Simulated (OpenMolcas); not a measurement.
# Mn³⁺ among point charges: CASSCF and CASPT2 levels and susceptibility

Aim: the splitting of the states of Mn³⁺ in the field of 6 point charges, its lowest levels with spin-orbit coupling and its magnetic susceptibility.

Method: state-averaged CASSCF and CASPT2, spin-orbit coupling by RASSI with atomic mean-field integrals. Code: OpenMolcas 26.06.

## (1) The system

- Species: Mn³⁺ (manganese, Z = 25, 22 electrons)
- Basis: ANO-RCC-VTZP [6s5p3d2f1g], 59 functions
- Scalar Hamiltonian: DKH2, point nucleus
- Inactive shells: 1s 2s 2p 3s 3p
- Active space: 4 electrons in 5 orbitals (3d)
- Some configurations of this space: 3d⁴
- Orbitals: optimised for each spin and parity, averaged over all roots

The outer shells:

3d4
```
3d [↑ ][↑ ][↑ ][↑ ][  ]
```

The ion sits among 6 point charges of -0.75 e arranged as a trigonal antiprism (D3d), 1.83 Å from the ion, with a polar angle of 49.8° against the regular 54.74°.

Each step is its own input file, run in one work folder so that later steps find the files of earlier ones. Labels, J, g values, rates, χT and fits are worked out afterwards by a script from the matrices that RASSI stores. The input lists half of the charges; inversion (Group=XYZ) makes the rest.

## (2) Basis and integrals

a.inp reads:

```
&GATEWAY
Coord
1

Mn 0.0 0.0 0.0
Basis=ANO-RCC-VTZP
Group=XYZ
NoMove
AngMom=0.0 0.0 0.0
AMFI
XField
3 Angstrom 0
0.000000 1.397941 1.180958 -0.750000
1.210652 -0.698970 1.180958 -0.750000
1.210652 0.698970 -1.180958 -0.750000
&SEWARD
```

Started as:

```bash
OMP_NUM_THREADS=1 MOLCAS_MEM=1689 MOLCAS_PROJECT=a pymolcas a.inp > a.log
```

What it wrote:

```text
Basis set label: MN.ANO-RCC...6S5P3D2F1G.

      Electronic valence basis set:
      ------------------
      Associated Effective Charge  25.000000 au
      Associated Actual Charge     25.000000 au
      Nuclear Model: Point charge

      Shell  nPrim  nBasis  Cartesian Spherical Contaminant
         s      21       6        X
         p      15       5        X
         d      10       3                 X
         f       6       2                 X
         g       4       1                 X
                  Relativistic Douglas-Kroll-Hess integrals:
                    - DKH order of Hamiltonian: 2
                    - DKH order of Properties : 0
                  Atomic mean-field integrals
```

## (3) CASSCF: quintets of even parity, 5 roots

a.inp reads:

```
&RASSCF
FileOrb=start.orb
Symmetry=1
Spin=5
nActEl=4 0 0
Inactive=3 6
Ras2=5 0
CIRoot=5 5 1
SDav=5
CIMx=300
Iter=120 100
PrWF=0.3
OrbListing=Nothing
MaxOrb=0
>>> COPY $Project.JobIph JOB001
```

start.orb holds the contracted functions of the basis, ordered by shell, or the orbitals of the step before.

What it wrote, shortened:

```text
[...]
      Number of active orbitals                  5
[...]
      Spin quantum number                      2.0
[...]
      Active orbitals                            5   0
[...]
      Number of CSFs                             5
      Number of root(s) required                 5
[...]
      Convergence after  8 iterations
[...]
      Natural orbitals and occupation numbers for root  1
      sym 1:  -0.000000   1.000000   1.000000   1.000000   1.000000
      Natural orbitals and occupation numbers for root  2
      sym 1:   1.000000   0.000000   1.000000   1.000000   1.000000
      Natural orbitals and occupation numbers for root  3
      sym 1:   1.000000   1.000000  -0.000000   1.000000   1.000000
::    RASSCF root number  1 Total energy:  -1159.32061144
::    RASSCF root number  2 Total energy:  -1159.32061142
::    RASSCF root number  3 Total energy:  -1159.31489311
::    RASSCF root number  4 Total energy:  -1159.30748622
::    RASSCF root number  5 Total energy:  -1159.30748621
```

## (4) CASSCF: triplets of even parity, 45 roots

a.inp reads:

```
&RASSCF
FileOrb=start.orb
Symmetry=1
Spin=3
nActEl=4 0 0
Inactive=3 6
Ras2=5 0
CIRoot=45 45 1
SDav=45
CIMx=300
Iter=120 100
PrWF=0.3
OrbListing=Nothing
MaxOrb=0
>>> COPY $Project.JobIph JOB002
```

Started as:

```bash
OMP_NUM_THREADS=1 MOLCAS_MEM=1689 MOLCAS_PROJECT=a pymolcas a.inp > a.log
```

What it wrote, shortened:

```text
[...]
      Number of active orbitals                  5
[...]
      Spin quantum number                      1.0
[...]
      Active orbitals                            5   0
[...]
      Number of CSFs                            45
      Number of root(s) required                45
[...]
      Convergence after  7 iterations
[...]
      Natural orbitals and occupation numbers for root  1
      sym 1:   0.312769   0.251812   1.006612   1.445592   0.983216
      Natural orbitals and occupation numbers for root  2
      sym 1:   0.253339   0.310983   1.445704   0.995619   0.994354
      Natural orbitals and occupation numbers for root  3
      sym 1:   0.278971   0.278970   1.004839   1.004839   1.432381
::    RASSCF root number  1 Total energy:  -1159.21712579
::    RASSCF root number  2 Total energy:  -1159.21712579
::    RASSCF root number  3 Total energy:  -1159.21494055
[...]
::    RASSCF root number 27 Total energy:  -1159.17912058
::    RASSCF root number 28 Total energy:  -1159.17471392
::    RASSCF root number 29 Total energy:  -1159.17348528
::    RASSCF root number 30 Total energy:  -1159.17348528
```

## (5) CASSCF: singlets of even parity, 50 roots

a.inp reads:

```
&RASSCF
FileOrb=start.orb
Symmetry=1
Spin=1
nActEl=4 0 0
Inactive=3 6
Ras2=5 0
CIRoot=50 50 1
SDav=50
CIMx=300
Iter=120 100
PrWF=0.3
OrbListing=Nothing
MaxOrb=0
>>> COPY $Project.JobIph JOB003
```

What it wrote, shortened:

```text
[...]
      Number of active orbitals                  5
[...]
      Spin quantum number                      0.0
[...]
      Active orbitals                            5   0
[...]
      Number of CSFs                            50
      Number of root(s) required                50
[...]
      Convergence after  7 iterations
[...]
      Natural orbitals and occupation numbers for root  1
      sym 1:   0.942440   0.263684   0.249325   1.052021   1.492531
      Natural orbitals and occupation numbers for root  2
      sym 1:   1.504221   0.229702   0.288385   0.994186   0.983505
      Natural orbitals and occupation numbers for root  3
      sym 1:   1.497345   0.242679   0.271675   1.102949   0.885352
::    RASSCF root number  1 Total energy:  -1159.16389835
::    RASSCF root number  2 Total energy:  -1159.16389834
::    RASSCF root number  3 Total energy:  -1159.16370103
[...]
::    RASSCF root number 27 Total energy:  -1159.10271037
::    RASSCF root number 28 Total energy:  -1159.09627249
::    RASSCF root number 29 Total energy:  -1159.07767001
::    RASSCF root number 30 Total energy:  -1159.07740053
```

## (6) RASSI: spin-orbit coupling between the states

a.inp reads:

```
&RASSI
NrOfJobIphs=3 5 45 50
1 2 3 4 5
1 2 3 4 5 6 7 8 9 10 11 12 13 14 15 16 17 18 19 20 21 22 23 24 25 26 27
28 29 30 31 32 33 34 35 36 37 38 39 40 41 42 43 44 45
1 2 3 4 5 6 7 8 9 10 11 12 13 14 15 16 17 18 19 20 21 22 23 24 25 26 27
28 29 30 31 32 33 34 35 36 37 38 39 40 41 42 43 44 45 46 47 48 49 50
IphNames
JOB001
JOB002
JOB003
EJob
SpinOrbit
DIPRint=1.0
SOCoupling=1000.0
Subsets=2
Property=9
'ANGMOM' 1 'ANGMOM' 2 'ANGMOM' 3 'MLTPL  1' 1 'MLTPL  1' 2 'MLTPL  1' 3
'AMFI' 1 'AMFI' 2 'AMFI' 3
SOProperty=3
'ANGMOM' 1 'ANGMOM' 2 'ANGMOM' 3
```

Started as:

```bash
OMP_NUM_THREADS=1 MOLCAS_MEM=1689 MOLCAS_PROJECT=a pymolcas a.inp > a.log
```

What it wrote, shortened:

```text
SPIN-FREE ENERGIES:
  (Shifted by EMIN (a.u.) =      -1159.3206114362)
 SF State       Relative EMIN(au)   Rel lowest level(eV)    D:o, cm**(-1)      L_eff
     1             0.0000000000        0.0000000000              0.0000         2.0
     2             0.0000000204        0.0000005561              0.0045         2.0
     3             0.0057183256        0.1556035664           1255.0274         2.0
     4             0.0131252189        0.3571554022           2880.6526         2.0
     5             0.0131252239        0.3571555361           2880.6537         2.0
     6             0.1034856467        2.8159879038          22712.4742         4.8
     7             0.1034856481        2.8159879417          22712.4745         4.8
     8             0.1056708832        2.8754512186          23192.0781         4.8
     9             0.1084843181        2.9520086808          23809.5557         4.9
    10             0.1084843254        2.9520088789          23809.5573         4.9
[...]
Eigenvalues of complex Hamiltonian:
   -----------------------------------
  (Shifted by EMIN (a.u.) =      -1159.3206114362)
 SO State       Relative EMIN(au)   Rel lowest level(eV)    D:o, cm**(-1)     J-value
     1            -0.0009562296        0.0000000000              0.0000         1.8
     2            -0.0009549107        0.0000358911              0.2895         1.7
     3            -0.0009549082        0.0000359579              0.2900         1.7
     4            -0.0004478843        0.0138327817            111.5689         2.5
     5            -0.0003358491        0.0168814151            136.1578         2.5
     6            -0.0003358323        0.0168818716            136.1615         2.5
     7            -0.0000385623        0.0249710002            201.4047         2.3
     8            -0.0000385619        0.0249710123            201.4048         2.3
     9             0.0004319302        0.0377737539            304.6659         2.0
    10             0.0004347937        0.0378516738            305.2943         2.0
    11             0.0058031698        0.1839326283           1483.5167         2.6
[...]
```

These steps: 21 s of run time, 1 thread, shared host.

Spin-free states, with their symmetry labels:

```tsv
state	degeneracy	E (cm-1)	free-ion L (%)
5E	2	0	D (100)
5A1	1	1255	D (100)
5E	2	2881	D (100)
3E	2	22712	H (88)
3A2	1	23192	H (86)
3E	2	23810	H (96)
3E	2	24701	H (84)
3A2	1	24804	H (70)
3A1	1	24818	H (88)
3E	2	25032	H (79)
3E	2	26652	P (46)
3A2	1	27179	F (85)
3A2	1	27797	P (38)
3E	2	27872	F (79)
3A1	1	28326	F (89)
3E	2	29605	F (55)
3A2	1	29668	F (68)
3A1	1	29686	G (96)
3A2	1	30717	G (88)
3E	2	30746	G (82)
3E	2	31054	G (76)
3A1	1	32021	G (95)
3E	2	32290	G (92)
1E	2	34395	I (91)
```

With spin-orbit coupling:

| E (cm-1) | Degeneracy | Label | 2S+1 | g |
| --- | --- | --- | --- | --- |
| 0.0 | 1 | A1 | 5 |  |
| 0.3 | 2 | E | 5 | 0.00 0.00 5.73 |
| 111.6 | 1 | A2 | 5 |  |
| 136.2 | 2 | E | 5 | 0.00 0.00 2.11 |
| 201.4 | 2 | E | 5 | 0.00 0.00 5.34 |
| 304.7 | 1 | A1 | 5 |  |
| 305.3 | 1 | A2 | 5 |  |
| 1484 | 2 | E | 5 | 0.00 0.00 7.87 |
| 1526 | 2 | E | 5 | 0.00 0.00 3.92 |
| 1539 | 1 | A1 | 5 |  |
| 2778 | 1 | A2 | 5 |  |
| 2779 | 1 | A1 | 5 |  |
| 2942 | 2 | E | 5 | 0.00 0.00 0.73 |
| 3099 | 2 | E | 5 | 0.00 0.00 3.39 |
| 3247 | 1 | A2 | 5 |  |
| 3254 | 1 | A1 | 5 |  |
| 3397 | 2 | E | 5 | 0.00 0.00 11.56 |
| 22784 | 2 | E | 3 | 0.00 0.00 3.73 |
| 22878 | 2 | E | 3 | 0.00 0.00 6.77 |
| 22924 | 1 | A1 | 3 |  |
| 22960 | 1 | A2 | 3 |  |
| 23340 | 1 | A1 | 3 |  |
| 23368 | 2 | E | 3 | 0.00 0.00 3.56 |
| 23983 | 2 | E | 3 | 0.00 0.00 0.37 |

The table of states holds 24 of 67 computed; the rest, higher up, is left out. Principal g values are given for doublets only; a zero marks a field direction without first-order Zeeman splitting.

Powder χT (cm³ K/mol): 1.54 at 2 K, 1.56 at 5 K, 1.58 at 10 K, 1.62 at 20 K, 1.73 at 50 K, 1.94 at 100 K, 2.11 at 150 K, 2.24 at 200 K, 2.34 at 250 K, 2.42 at 300 K.

(Part 1 of 2 ends here.)

Timing: of two timed runs behind this, the shorter took 11 s of wall time and the longer 21 s, on one thread (processor not recorded).
